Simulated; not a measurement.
# MnCo under changes of volume

One of the cells (11.618 Å³/atom); the others are scaled copies at fixed shape and fractional positions:

```
Co Mn
1.0
     2.85360    0.00000    0.00000
     0.00000    2.85360    0.00000
     0.00000    0.00000    2.85360
Co Mn
1 1
Direct
  0.50000 0.50000 0.50000
  0.00000 0.00000 0.00000
```

The cell comes from a database or a generator and needn't be the stable form of this composition.

- Program: an electronic-structure code
- Functional: PBEsol
- Potentials or basis: built-in PAW
- Cutoff: 420 eV (not typed: the program's choice for these potentials)
- k mesh: 9 × 9 × 9
- Occupations: fermi-dirac, width 0.05 eV
- Spin: collinear spin, ferromagnetic start
- Starting moments: [2.0, 4.0] μB

| volume (Å³/atom) | energy over the lowest point (meV/atom) | pressure (GPa) | moment (μB per cell) |
| --- | --- | --- | --- |
| 10.921 | 1.48 | 3.4 | 3.96 |
| 11.154 | 0.00 | -1.2 | 3.99 |
| 11.386 | 4.83 | -5.5 | 4.01 |
| 11.618 | 15.69 | -9.4 | 4.02 |
| 11.851 | 31.90 | -12.8 | 4.04 |
| 12.083 | ? | ? | ? |
| 12.316 | 77.75 | -18.4 | 4.06 |

What does the run at 12.083 Å³/atom give?

Energy over the lowest point 52.81 meV/atom; pressure -15.8 GPa; moment 4.05 μB per cell.

Worked out: A Birch-Murnaghan fit of order 3 (a polynomial in V^(-2/3)) to the other rows has its minimum at 11.09 Å³/atom with B0 = V·E''(V) = 222 GPa and B' = 4.3. It gives 52.64 meV/atom at 12.083 Å³/atom, against the run's 52.81, and -dE/dV = -15.9 GPa, against -15.8. A parabola through the other rows of the moment, of slope 0.0428 μB per Å³/atom there, gives 4.05 μB, against the run's 4.05.

Energies are extrapolated to zero smearing.

Caveats: the PAW data sets come from PBE, with cores solved anew for the run's functional, which leaves a small shift of forces and pressure.

Timing: 7 timed runs behind this (PBEsol single point; inputs of 2 atoms) took 3.2 to 6 s of wall time each (median 3.4 s), on one thread of Intel Xeon at 2.3 GHz. Launch command: `dft run input.yaml --threads 1 --pin off --max-ram 3584MiB --backend cpu --events-out ev --progress --plain --runs-dir out`. The hosts were shared with other jobs. The program was a development build.
